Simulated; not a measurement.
# SbAs: lattice vibrations and screening, part 3 of 3

The task, for SbAs: relax the cell, relax to small forces and stress, compute its response and get the zone-centre modes.

DFT PBE+D3(BJ), scalar-relativistic, plane waves, PAW. Earlier steps stand in the parts before.

## (4) A stricter relaxation, with the smearing for a metal

Response runs need a geometry at rest under their own mesh and occupations; hence this stricter relaxation.

input.yaml

```yaml
crystal:
  lattice:
    - [2.0262391848, 1.1698497388, 3.5400874231]
    - [-2.0262391848, 1.1698497388, 3.5400874231]
    - [0.0, -2.3396994776, 3.5400874231]
  atoms:
    - { symbol: Sb, position: [0.2327943254, 0.2327943254, 0.2327943254] }
    - { symbol: As, position: [0.7672036746, 0.7672036746, 0.7672036746] }
basis:
  ecutwfc: 420
kpoints:
  mp_grid: { grid: [6, 6, 6] }
hamiltonian:
  xc: pbe
  dispersion: d3bj
scf:
  occupations: { method: fermi_dirac, width: 0.15 }
output:
  forces: true
  stress: true
  eigenvalues: true
relax:
  adjacent_minimum: "off"
  f_tol: 0.001
  max_steps: 60
  cell: { stress_tol: 0.01 }
```

Started as:

```bash
> dft run input.yaml --threads 1 --pin off --max-ram 2560MiB --backend cpu --events-out ev --progress --plain --runs-dir out
```

The program printed:

```text
Warning: RAYON_NUM_THREADS=1 ignored (pool sized by the plan → 1); use --threads N
Engine: dft, x86_64-unknown-linux-gnu
Pseudopotentials: kind: paw
Pseudopotential: Sb, paw, valence charge 15, recommended cutoff 420 eV (normal), Sb.paw
Pseudopotential: As, paw, valence charge 15, recommended cutoff 420 eV (normal), As.paw
Functional definition: PBE
  parameter kappa = 0.804
  parameter beta = 0.06672455060314922
  exchange = pbe_x(kappa = kappa, mu = beta*pi^2/3)
  correlation = pbe_c(beta = beta)
Crystal: 2 atoms, lattice volume = 50.348 Å³
Basis set: ecut = 420 eV, 965 PW (Γ), exchange–correlation on 60×60×60 points (8 copies of the dense FFT grid, shifted against one another)
Bands: 19, of which v1, the nominal top of the filled ones, is band 15 counted from 1 (14 counted from 0)
Symmetry: 6 space group operations
Space group: R3m (ITA 160), of the structure as read, at distance tolerance 3.7e-5 Å
k-points: 32 of 216 (time reversal used)
Non-local potential: Sb, projectors of the file, l = 0: 2, l = 1: 2, l = 2: 2, l = 3: 2
Non-local potential: As, projectors of the file, l = 0: 2, l = 1: 2, l = 2: 3, l = 3: 1
PAW form: soft (Blöchl's): semilocal exchange-correlation on the pseudo side does not see the compensation charge
PAW one-centre angular grid: Sb, 590 points (default); XC on 64 Gauss nodes
PAW one-centre angular grid: As, 590 points (default); XC on 64 Gauss nodes
Initial density: superposition of atomic densities (neutral atoms: chi_scale 0, normalization atom), corrected by the library's trained network
Initial wavefunctions: pseudopotential atomic-orbital guess
Functional: x = pbe(κ = 0.804, μ = 0.2195149727645171), c = pbe(β = 0.06672455060314922)
SCF iter   1: F=—  HF=-11341.575135 eV  |F-HF|=—  |Δ(HF+E_count)|=         —  Δρ=1.98e-3  dr2=3.02e-3  ethr=1.77e-3  ⟨swp⟩=5.3  Hψ=2899  notcnv=0
preconditioner: auto → Kerker (q_TF=auto, 2.503 Å⁻¹)  [metal: Δε(μ)=0.216 eV  Ē_g=9.456 eV  σ=0.150 eV  W_gap=0.32  n_scr=14 (ndim 8)  ℏωp=16.5 eV  f_vac=0.002  D(μ)=0.25/eV (n_scr^D=0)]
SCF iter   2: F=—  HF=-11341.573952 eV  |F-HF|=—  |Δ(HF+E_count)|=   1.18e-3  Δρ=1.02e-3  dr2=7.19e-4  ethr=1.01e-5  ⟨swp⟩=2.0  Hψ=1062  notcnv=0
SCF iter   3: F=—  HF=-11341.573938 eV  |F-HF|=—  |Δ(HF+E_count)|=   1.35e-5  Δρ=3.54e-4  dr2=7.16e-5  ethr=2.40e-6  ⟨swp⟩=2.8  Hψ=905  notcnv=0
SCF iter   4: F=—  HF=-11341.573939 eV  |F-HF|=—  |Δ(HF+E_count)|=   3.10e-7  Δρ=1.50e-4  dr2=1.14e-5  ethr=2.39e-7  ⟨swp⟩=2.0  Hψ=1083  notcnv=0
SCF iter   5: F=—  HF=-11341.573940 eV  |F-HF|=—  |Δ(HF+E_count)|=   1.86e-6  Δρ=5.36e-5  dr2=2.49e-6  ethr=3.79e-8  ⟨swp⟩=2.7  Hψ=1179  notcnv=0
SCF iter   6: F=—  HF=-11341.573941 eV  |F-HF|=—  |Δ(HF+E_count)|=   2.37e-7  Δρ=2.72e-5  dr2=4.85e-7  ethr=8.31e-9  ⟨swp⟩=2.0  Hψ=1087  notcnv=0
SCF iter   7: F=-11341.573941 eV  HF=-11341.573941 eV  |F-HF|=5.69e-9  |Δ(HF+E_count)|=   1.70e-8  Δρ=7.47e-6  dr2=4.02e-8  ethr=3.33e-10  ⟨swp⟩=6.0  Hψ=2870  notcnv=0
SCF 1 converged in 7 iterations: F = -11341.573941 eV  dr2 = 4.02e-8
relax step   1: F+E_penalty+E_count = -11341.57394061 eV  Δ(F+E_penalty+E_count) = +0.000e0 eV  max|allowed force component| = 1.736e-2 eV/Å  Δτ_max = 0.0000 Å  P = -0.002 GPa  Ω = 50.348 Å³  (7 SCF iters, dr2 threshold 1.00e-7 eV, accepted)
Crystal: 2 atoms, lattice volume = 50.248 Å³
Initial density: handed on by an earlier stage of this run
Initial wavefunctions: those handed on with the density
iter 1 solved again at ethr=6.99e-8 eV; its pass at ethr=3.10e-3 eV (dr2=2.10e-5 eV) is discarded
SCF iter   1: F=—  HF=-11341.573970 eV  |F-HF|=—  |Δ(HF+E_count)|=         —  Δρ=2.44e-4  dr2=2.27e-5  ethr=6.99e-8  ⟨swp⟩=3.6  Hψ=3595  notcnv=0
preconditioner: auto → Kerker (q_TF=auto, 2.504 Å⁻¹)  [metal: Δε(μ)=0.219 eV  Ē_g=9.461 eV  σ=0.150 eV  W_gap=0.32  n_scr=14 (ndim 8)  ℏωp=16.6 eV  f_vac=0.001  D(μ)=0.25/eV (n_scr^D=0)]
SCF iter   2: F=—  HF=-11341.573967 eV  |F-HF|=—  |Δ(HF+E_count)|=   2.64e-6  Δρ=1.46e-4  dr2=8.77e-6  ethr=6.99e-8  ⟨swp⟩=1.0  Hψ=608  notcnv=0
SCF iter   3: F=—  HF=-11341.573964 eV  |F-HF|=—  |Δ(HF+E_count)|=   2.78e-6  Δρ=1.81e-5  dr2=2.22e-7  ethr=2.92e-8  ⟨swp⟩=2.4  Hψ=879  notcnv=0
SCF iter   4: F=—  HF=-11341.573964 eV  |F-HF|=—  |Δ(HF+E_count)|=   4.65e-9  Δρ=5.83e-6  dr2=2.89e-8  ethr=7.39e-10  ⟨swp⟩=2.0  Hψ=1088  notcnv=0
SCF iter   5: F=-11341.573964 eV  HF=-11341.573964 eV  |F-HF|=1.19e-9  |Δ(HF+E_count)|=   9.32e-9  Δρ=3.05e-6  dr2=7.74e-9  ethr=6.28e-11  ⟨swp⟩=4.7  Hψ=2287  notcnv=0
SCF 2 converged in 5 iterations: F = -11341.573964 eV  dr2 = 7.74e-9
relax step   2: F+E_penalty+E_count = -11341.57396443 eV  Δ(F+E_penalty+E_count) = -2.382e-5 eV  max|allowed force component| = 1.778e-2 eV/Å  Δτ_max = 0.0042 Å  P = -0.006 GPa  Ω = 50.248 Å³  energy of the carried Pulay correction = +1.979e-5 eV  (5 SCF iters, dr2 threshold 1.88e-8 eV, accepted)
Crystal: 2 atoms, lattice volume = 50.287 Å³
iter 1 solved again at ethr=1.39e-8 eV; its pass at ethr=3.10e-3 eV (dr2=4.17e-6 eV) is discarded
SCF iter   1: F=—  HF=-11341.573997 eV  |F-HF|=—  |Δ(HF+E_count)|=         —  Δρ=1.08e-4  dr2=4.52e-6  ethr=1.39e-8  ⟨swp⟩=3.0  Hψ=3419  notcnv=0
preconditioner: auto → Kerker (q_TF=auto, 2.503 Å⁻¹)  [metal: Δε(μ)=0.212 eV  Ē_g=9.461 eV  σ=0.150 eV  W_gap=0.31  n_scr=14 (ndim 8)  ℏωp=16.6 eV  f_vac=0.001  D(μ)=0.25/eV (n_scr^D=0)]
SCF iter   2: F=—  HF=-11341.573996 eV  |F-HF|=—  |Δ(HF+E_count)|=   1.14e-6  Δρ=6.51e-5  dr2=1.78e-6  ethr=1.39e-8  ⟨swp⟩=1.0  Hψ=608  notcnv=0
SCF iter   3: F=—  HF=-11341.573996 eV  |F-HF|=—  |Δ(HF+E_count)|=   3.00e-7  Δρ=8.27e-6  dr2=4.05e-8  ethr=5.94e-9  ⟨swp⟩=2.1  Hψ=768  notcnv=0
SCF iter   4: F=-11341.573996 eV  HF=-11341.573996 eV  |F-HF|=4.03e-9  |Δ(HF+E_count)|=   1.77e-9  Δρ=2.33e-6  dr2=3.60e-9  ethr=6.59e-11  ⟨swp⟩=5.5  Hψ=2533  notcnv=0
SCF 3 converged in 4 iterations: F = -11341.573996 eV  dr2 = 3.60e-9
relax step   3: F+E_penalty+E_count = -11341.57399567 eV  Δ(F+E_penalty+E_count) = -3.125e-5 eV  max|allowed force component| = 3.438e-4 eV/Å  Δτ_max = 0.0019 Å  P = -0.001 GPa  Ω = 50.287 Å³  energy of the carried Pulay correction = +1.210e-5 eV  (4 SCF iters, dr2 threshold 1.98e-8 eV, accepted)
Initial wavefunctions: pseudopotential atomic-orbital guess (no wavefunctions were taken with the density)
iter 1 solved again at ethr=2.20e-7 eV; its pass at ethr=3.10e-3 eV (dr2=6.61e-5 eV) is discarded
SCF iter   1: F=—  HF=-11341.573984 eV  |F-HF|=—  |Δ(HF+E_count)|=         —  Δρ=2.92e-6  dr2=4.28e-9  ethr=2.20e-7  ⟨swp⟩=2.7  Hψ=4328  notcnv=0
eigensolver tolerance schedule: the retry pair's looser diagonalisation over-reported the residual by 15455.29 of it (diagonalisation noise at an unbounded share of the residual, at the tolerance the schedule requests for it); recorded, not acted on — ethr = c·dr2/N_el stays at c = 1.0e-1
preconditioner: auto → Kerker (q_TF=auto, 2.503 Å⁻¹)  [metal: Δε(μ)=0.212 eV  Ē_g=9.460 eV  σ=0.150 eV  W_gap=0.31  n_scr=14 (ndim 8)  ℏωp=16.6 eV  f_vac=0.001  D(μ)=0.25/eV (n_scr^D=0)]
SCF iter   2: F=—  HF=-11341.573983 eV  |F-HF|=—  |Δ(HF+E_count)|=   9.77e-7  Δρ=1.79e-6  dr2=1.90e-9  ethr=1.43e-11  ⟨swp⟩=3.0  Hψ=1437  notcnv=0
SCF iter   3: F=—  HF=-11341.573983 eV  |F-HF|=—  |Δ(HF+E_count)|=  4.62e-10  Δρ=1.19e-6  dr2=1.01e-9  ethr=6.32e-12  ⟨swp⟩=1.0  Hψ=608  notcnv=0
SCF iter   4: F=—  HF=-11341.573983 eV  |F-HF|=—  |Δ(HF+E_count)|=  3.60e-10  Δρ=3.12e-7  dr2=3.50e-11  ethr=3.38e-12  ⟨swp⟩=2.0  Hψ=769  notcnv=0
SCF iter   5: F=—  HF=-11341.573983 eV  |F-HF|=—  |Δ(HF+E_count)|=  2.18e-11  Δρ=7.91e-8  dr2=4.94e-12  ethr=1.17e-13 (applied; sched 1.00e-12)  ⟨swp⟩=2.0  Hψ=931  notcnv=0
SCF iter   6: F=—  HF=-11341.573983 eV  |F-HF|=—  |Δ(HF+E_count)|=  3.64e-12  Δρ=3.46e-8  dr2=1.06e-12  ethr=1.65e-14 (applied; sched 1.00e-12)  ⟨swp⟩=2.0  Hψ=1089  notcnv=0
SCF iter   7: F=-11341.573983 eV  HF=-11341.573983 eV  |F-HF|=1.82e-12  |Δ(HF+E_count)|=  3.64e-12  Δρ=1.38e-8  dr2=1.71e-13  ethr=1.00e-12  ⟨swp⟩=4.9  Hψ=1948  notcnv=0
SCF 4 converged in 7 iterations: F = -11341.573983 eV  dr2 = 1.71e-13
relax step   4: F+E_penalty+E_count = -11341.57398315 eV  Δ(F+E_penalty+E_count) = +1.252e-5 eV  max|allowed force component| = 3.381e-4 eV/Å  Δτ_max = 0.0000 Å  P = -0.001 GPa  Ω = 50.287 Å³  stress off target by 9.40e-3 GPa  SCF on the basis re-selected at this cell (its energy is not comparable with the rows above)  (7 SCF iters)
basis re-selected at this cell: Δ(F+E_penalty+E_count) = +1.252e-5 eV, ΔP = +0.000 GPa vs the last step (what re-selecting the basis moved, of the pressure what is left beyond the Pulay correction that the steps carried, after the strain that the cell walked since its last selection, with what the two solves' SCF thresholds leave and, on support functions, any second-order correction that the steps lacked; it is no measure of the basis error at this ecutwfc). This SCF's stress stands 9.40e-3 GPa from its target on what of the cell is left free (relax.cell.stress_tol is 1.00e-2 GPa) and its largest allowed force component is 3.38e-4 eV/Å (relax.f_tol is 1.00e-3 eV/Å): within both
SCF converged after 7 iterations
Free energy (F): -11341.573983 eV
Harris-Foulkes:  -11341.573983 eV  (|F-HF|=1.82e-12)
Internal energy: -11341.552261 eV  (E = F + TS)
E sigma→0 (E₀):  -11341.563122 eV
Entropy (-TS):   -0.021722 eV (-10.861 meV/atom)
Fermi energy:    10.759377 eV
--- Per-component energies (eV) ---
  E_band       = -391.514647
  E_kinetic    = 309.867278
  E_local      = -3234.734910  (includes V_loc(G=0)·N_el)
  E_nonlocal   = -308.703356
  E_hartree    = 1639.433956
  E_xc         = -218.031722
  E_vxc        = -175.935248  (∫ρ·V_xc dr)
  E_paw        = -6409.648926  (= ΣΔE_a)
  E_vpaw       = -260.876326  (= ΣTr[D̂ρ^β])
  E_aug_tail   = 0.000007  (compensation charges beyond the density's cutoff)
  E_ewald      = -3118.817864
  E_disp       = -0.916723  (pairwise vdW)
  E_smearing   = -0.021722  (= −TS)
  E_closure    = 0.000000  (closes the sum)
  Σ components = -11341.573983   (vs F -11341.573983, Δ=0.00e0)
--- Forces (eV/Å), atoms counted from 1 ---
  atom   1  Sb     0.00000000    -0.00000000    -0.00033811
  atom   2  As    -0.00000000     0.00000000     0.00033811
  max |Σ_I F_I| component: 3.37e-10 eV/Å
--- Stress (GPa, compression-positive) ---
        0.003550       0.000000      -0.000000
        0.000000       0.003550       0.000000
       -0.000000       0.000000      -0.009403
  P = ⅓ Tr σ = -0.0008 GPa (-0.008 kbar)
--- Band table (eV; the first three rows and the last of 32) ---
  k-point 0: bands = ["-25.2373", "-25.2373", "-25.2270", "-25.2270", "-25.2213", "-18.7277", "-18.7277", "-18.7024", "-18.7024", "-18.6962", "-3.1469", "5.5368", "8.5323", "8.8004", "8.8004", "13.1058", "13.8509", "13.8509", "16.5030"]
  k-point 1: bands = ["-25.2372", "-25.2370", "-25.2269", "-25.2269", "-25.2211", "-18.7283", "-18.7256", "-18.7032", "-18.7030", "-18.6946", "-2.8163", "4.3046", "8.5590", "8.7199", "9.2433", "12.7851", "13.0524", "13.1095", "15.8618"]
  k-point 2: bands = ["-25.2369", "-25.2363", "-25.2267", "-25.2267", "-25.2207", "-18.7298", "-18.7216", "-18.7047", "-18.7042", "-18.6912", "-1.8633", "2.1412", "8.6043", "8.6199", "9.8043", "11.5258", "11.7745", "11.9182", "17.0512"]
  k-point 31: bands = ["-25.2371", "-25.2371", "-25.2262", "-25.2262", "-25.2210", "-18.7299", "-18.7299", "-18.6993", "-18.6993", "-18.6942", "-1.5293", "1.1227", "9.2352", "9.2352", "10.1582", "11.0641", "11.0641", "12.0567", "18.4537"]
--- Relaxed structure (3 steps of the walk, 3 accepted, 1 SCFs on fresh bases) ---
  F+E_penalty+E_count = -11341.57398315 eV   max|allowed force component| = 3.381e-4 eV/Å   (the final SCF, on the basis selected at the relaxed cell)
  cell:  # Å, volume = 50.2867 Å³
    - [2.0260642985494344, 1.1697487681630063, 3.536357359318781]
    - [-2.0260642985494344, 1.1697487681630063, 3.536357359318781]
    - [-5.173553488233184e-19, -2.3394975363260126, 3.536357359318781]
  atoms:
    - { symbol: Sb, position: [0.2330095097592373, 0.2330095097592373, 0.2330095097592373] }
    - { symbol: As, position: [0.7669884902407628, 0.7669884902407628, 0.7669884902407628] }
```

It took 16 s on 1 thread of Intel Xeon Platinum 8488C (Sapphire Rapids), shared host; peak memory 0.42 GiB.

Relaxation path:

```csv
step,energy from step 1 (eV/cell),largest force component (eV/Å),pressure (GPa),volume (Å³)
1,0.0000,0.0174,0.00,50.35
2,0.0000,0.0178,-0.01,50.25
3,-0.0001,0.0003,0.00,50.29
4,0.0000,0.0003,0.00,50.29
```

Step 1 is the start. Step 4 repeats the geometry before it on a plane-wave basis chosen anew for that cell, so its energy need not be comparable with the rows above.

Lengths and angles in the start's conventional setting:

|  | before | after | change |
| --- | --- | --- | --- |
| a (Å) | 4.052 | 4.052 | 0.0 % |
| b (Å) | 4.052 | 4.052 | 0.0 % |
| c (Å) | 10.620 | 10.609 | -0.1 % |
| volume (Å³/atom) | 25.17 | 25.14 | -0.1 % |
| shortest distance (Å) | 2.729 | 2.730 | +0.1 % |
| space group (0.01 Å) | R3m | R3m | same |

The run keeps the 6 symmetry operations of the start, so it could not have lowered the symmetry.

## (5) Phonons at the zone centre

input.yaml

```yaml
crystal:
  lattice:
    - [2.0260642985, 1.1697487682, 3.5363573593]
    - [-2.0260642985, 1.1697487682, 3.5363573593]
    - [0.0, -2.3394975363, 3.5363573593]
  atoms:
    - { symbol: Sb, position: [0.2330095098, 0.2330095098, 0.2330095098] }
    - { symbol: As, position: [0.7669884902, 0.7669884902, 0.7669884902] }
basis:
  ecutwfc: 420
kpoints:
  mp_grid: { grid: [6, 6, 6] }
hamiltonian:
  xc: pbe
  dispersion: d3bj
scf:
  occupations: { method: fermi_dirac, width: 0.15 }
output:
  eigenvalues: true
phonons:
  method: dfpt
  eigenvectors: true
```

Started as:

```bash
> dft run input.yaml --threads 1 --pin off --max-ram 2560MiB --backend cpu --events-out ev --progress --plain --runs-dir out
```

The program printed:

```text
Warning: RAYON_NUM_THREADS=1 ignored (pool sized by the plan → 1); use --threads N
[... 9 set-up lines as earlier in the session ...]
Crystal: 2 atoms, lattice volume = 50.287 Å³
Basis set: ecut = 420 eV, 965 PW (Γ), exchange–correlation on 60×60×60 points (8 copies of the dense FFT grid, shifted against one another)
Bands: 19, of which v1, the nominal top of the filled ones, is band 15 counted from 1 (14 counted from 0)
[... 1 set-up line as earlier in the session ...]
k-points: 68 of 216 (irreducible under 2 space group operations, time reversal used)
[... 8 set-up lines as earlier in the session ...]
SCF iter   1: F=—  HF=-11341.575152 eV  |F-HF|=—  |Δ(HF+E_count)|=         —  Δρ=1.99e-3  dr2=3.03e-3  ethr=1.77e-3  ⟨swp⟩=5.3  Hψ=6178  notcnv=0
preconditioner: auto → Kerker (q_TF=auto, 2.503 Å⁻¹)  [metal: Δε(μ)=0.222 eV  Ē_g=9.459 eV  σ=0.150 eV  W_gap=0.33  n_scr=14 (ndim 8)  ℏωp=16.6 eV  f_vac=0.002  D(μ)=0.25/eV (n_scr^D=0)]
SCF iter   2: F=—  HF=-11341.573992 eV  |F-HF|=—  |Δ(HF+E_count)|=   1.16e-3  Δρ=1.02e-3  dr2=7.20e-4  ethr=1.01e-5  ⟨swp⟩=2.0  Hψ=2244  notcnv=0
SCF iter   3: F=—  HF=-11341.573979 eV  |F-HF|=—  |Δ(HF+E_count)|=   1.36e-5  Δρ=3.56e-4  dr2=7.22e-5  ethr=2.40e-6  ⟨swp⟩=2.9  Hψ=1937  notcnv=0
SCF iter   4: F=—  HF=-11341.573980 eV  |F-HF|=—  |Δ(HF+E_count)|=   1.13e-6  Δρ=1.50e-4  dr2=1.13e-5  ethr=2.41e-7  ⟨swp⟩=2.0  Hψ=2286  notcnv=0
SCF iter   5: F=—  HF=-11341.573984 eV  |F-HF|=—  |Δ(HF+E_count)|=   4.23e-6  Δρ=5.24e-5  dr2=2.40e-6  ethr=3.77e-8  ⟨swp⟩=2.9  Hψ=2624  notcnv=0
SCF iter   6: F=—  HF=-11341.573983 eV  |F-HF|=—  |Δ(HF+E_count)|=   1.01e-6  Δρ=2.71e-5  dr2=4.80e-7  ethr=8.00e-9  ⟨swp⟩=2.0  Hψ=2314  notcnv=0
SCF iter   7: F=—  HF=-11341.573983 eV  |F-HF|=—  |Δ(HF+E_count)|=   2.06e-8  Δρ=7.43e-6  dr2=4.04e-8  ethr=1.60e-9  ⟨swp⟩=2.0  Hψ=2314  notcnv=0
SCF iter   8: F=—  HF=-11341.573983 eV  |F-HF|=—  |Δ(HF+E_count)|=   1.29e-8  Δρ=2.51e-6  dr2=3.21e-9  ethr=1.35e-10  ⟨swp⟩=2.5  Hψ=2387  notcnv=0
SCF iter   9: F=—  HF=-11341.573983 eV  |F-HF|=—  |Δ(HF+E_count)|=  9.17e-10  Δρ=8.33e-7  dr2=4.71e-10  ethr=1.07e-11  ⟨swp⟩=2.0  Hψ=1972  notcnv=0
SCF iter  10: F=—  HF=-11341.573983 eV  |F-HF|=—  |Δ(HF+E_count)|=  1.09e-10  Δρ=2.46e-7  dr2=4.13e-11  ethr=1.57e-12  ⟨swp⟩=2.0  Hψ=1974  notcnv=0
SCF iter  11: F=-11341.573983 eV  HF=-11341.573983 eV  |F-HF|=0.00e0  |Δ(HF+E_count)|=  7.28e-12  Δρ=7.05e-8  dr2=4.03e-12  ethr=1.00e-12  ⟨swp⟩=6.0  Hψ=5308  notcnv=0
SCF 1 converged in 11 iterations: F = -11341.573983 eV  dr2 = 4.03e-12
DFPT response loops at Γ: preconditioner auto → Kerker (q_TF=auto, 2.503 Å⁻¹) (partly filled bands, converged f_vac=0.001); β = 1.00, the filter's whole step (`scf.mixing.beta` (0.50) is not read by the response loops under this deck's `scf.mixing.preconditioner`; to damp them name `kerker` or `kerker_dos`, under which they read `scf.mixing.beta`, and type it under 1.00, their step now; both keys bind the ground state too); Broyden in place of MSR1
SCF converged after 11 iterations
Free energy (F): -11341.573983 eV
Harris-Foulkes:  -11341.573983 eV  (|F-HF|=0.00e0)
Internal energy: -11341.552261 eV  (E = F + TS)
E sigma→0 (E₀):  -11341.563122 eV
Entropy (-TS):   -0.021722 eV (-10.861 meV/atom)
Fermi energy:    10.759376 eV
--- Per-component energies (eV) ---
  E_band       = -391.514689
  E_kinetic    = 309.867280
  E_local      = -3234.734924  (includes V_loc(G=0)·N_el)
  E_nonlocal   = -308.703354
  E_hartree    = 1639.433967
  E_xc         = -218.031723
  E_vxc        = -175.935249  (∫ρ·V_xc dr)
  E_paw        = -6409.648926  (= ΣΔE_a)
  E_vpaw       = -260.876322  (= ΣTr[D̂ρ^β])
  E_aug_tail   = 0.000007  (compensation charges beyond the density's cutoff)
  E_ewald      = -3118.817864
  E_disp       = -0.916723  (pairwise vdW)
  E_smearing   = -0.021722  (= −TS)
  E_closure    = 0.000000  (closes the sum)
  Σ components = -11341.573983   (vs F -11341.573983, Δ=0.00e0)
--- Band table (eV; the first three rows and the last of 68) ---
  k-point 0: bands = ["-25.2373", "-25.2373", "-25.2270", "-25.2270", "-25.2213", "-18.7277", "-18.7277", "-18.7024", "-18.7024", "-18.6962", "-3.1469", "5.5368", "8.5323", "8.8004", "8.8004", "13.1058", "13.8509", "13.8509", "16.5030"]
  k-point 1: bands = ["-25.2372", "-25.2370", "-25.2269", "-25.2269", "-25.2211", "-18.7283", "-18.7256", "-18.7032", "-18.7030", "-18.6946", "-2.8163", "4.3046", "8.5590", "8.7199", "9.2433", "12.7851", "13.0524", "13.1095", "15.8618"]
  k-point 2: bands = ["-25.2369", "-25.2363", "-25.2267", "-25.2267", "-25.2207", "-18.7298", "-18.7216", "-18.7047", "-18.7042", "-18.6912", "-1.8633", "2.1412", "8.6043", "8.6199", "9.8043", "11.5258", "11.7745", "11.9182", "17.0512"]
  k-point 67: bands = ["-25.2371", "-25.2371", "-25.2262", "-25.2262", "-25.2210", "-18.7299", "-18.7299", "-18.6993", "-18.6993", "-18.6942", "-1.5293", "1.1227", "9.2352", "9.2352", "10.1582", "11.0641", "11.0641", "12.0567", "18.4537"]
--- Phonons (Γ-DFPT): 4 representative perturbations + reference, on 68 of 216 k-points (Σ response iterations 12) ---
  k mesh reduced under 2 symmetry operations, with k and −k counted as one. Each operation leaves every solved perturbation unchanged. A smaller set is not used because it would not reduce the number of displacements times k-points to solve
  ASR residual: 1.207e-4 → 0.000e0 eV/Å²; symmetrization residual: 2.207e-5 eV/Å²
  pairwise dispersion correction: d3bj (s6 = 1.0, s8 = 0.7875, a1 = 0.4289, a2_bohr = 4.4407), with the weights of each atom's references fixed at the reference crystal's, and the forces and stress that the weights' published response gives there kept as a pressure on the atom's counted neighbours (hamiltonian.dispersion)
  ASR residual per site (eV/Å²): 1.16e-5 1.21e-4
  Γ frequencies (cm⁻¹): 0.00 0.00 0.00 128.93 128.93 179.32
  non-analytic LO–TO correction: not included (Born effective charges unavailable; polar crystals: no LO–TO splitting at Γ)
```

Wall time 45 s (1 thread of Intel Xeon Platinum 8488C (Sapphire Rapids), shared host); peak memory 0.59 GiB.

Optical levels at the zone centre, without the three acoustic modes (i: imaginary):

```csv
cm⁻¹,THz,modes
129,3.87,2
179,5.38,1
```

Displacements in the lowest optical mode (129 cm⁻¹), eigenvector over the root of the mass, scaled so that the longest move is 1. It is one member of a degenerate level, so its direction within the level is arbitrary.

| atom | x | y | z |
| --- | --- | --- | --- |
| Sb1 | 0.00 | -0.62 | 0.00 |
| As2 | 0.00 | 1.00 | 0.00 |

Displacements in the highest mode (179 cm⁻¹), eigenvector over the root of the mass, scaled so that the longest move is 1.

```
atom     x     y      z
 Sb1  0.00  0.00   0.62
 As2  0.00  0.00  -1.00
```

## (6) Outcome

This closing draws on all 3 parts. Changes of volume or cell count from the first structure of part 1.

| quantity | value |
| --- | --- |
| relaxed cell (conventional) | a = 4.052 Å, b = 4.052 Å, c = 10.609 Å, α = 90.00°, β = 90.00°, γ = 120.00° |
| space group (0.01 Å) | R3m (No. 160) |
| volume | 25.14 Å³/atom |
| optical modes at Γ | 129 to 179 cm⁻¹ |

**Reading.** Relaxation lowered the volume by 5.5 %. Measured lattice constant a of SbAs: 4.0655 Å (300 K; “Antimony arsenide: Chemical ordering in the compound SbAs”, 2012, arxiv:1210.1986). This calculation gives 4.052 Å (-0.3 %). Against the measured lattice constant c of SbAs, 10.889 Å (300 K; “Antimony arsenide: Chemical ordering in the compound SbAs”, 2012, arxiv:1210.1986), the calculated 10.609 Å is off by -2.6 %. That is the cell relaxed with PBE+D3(BJ), without thermal expansion or zero-point motion. No zone-centre mode is imaginary. That tests stability at Γ alone. These runs have no spin-orbit coupling; with Sb it would split and shift bands. For a metal these values are sensitive to the k mesh.
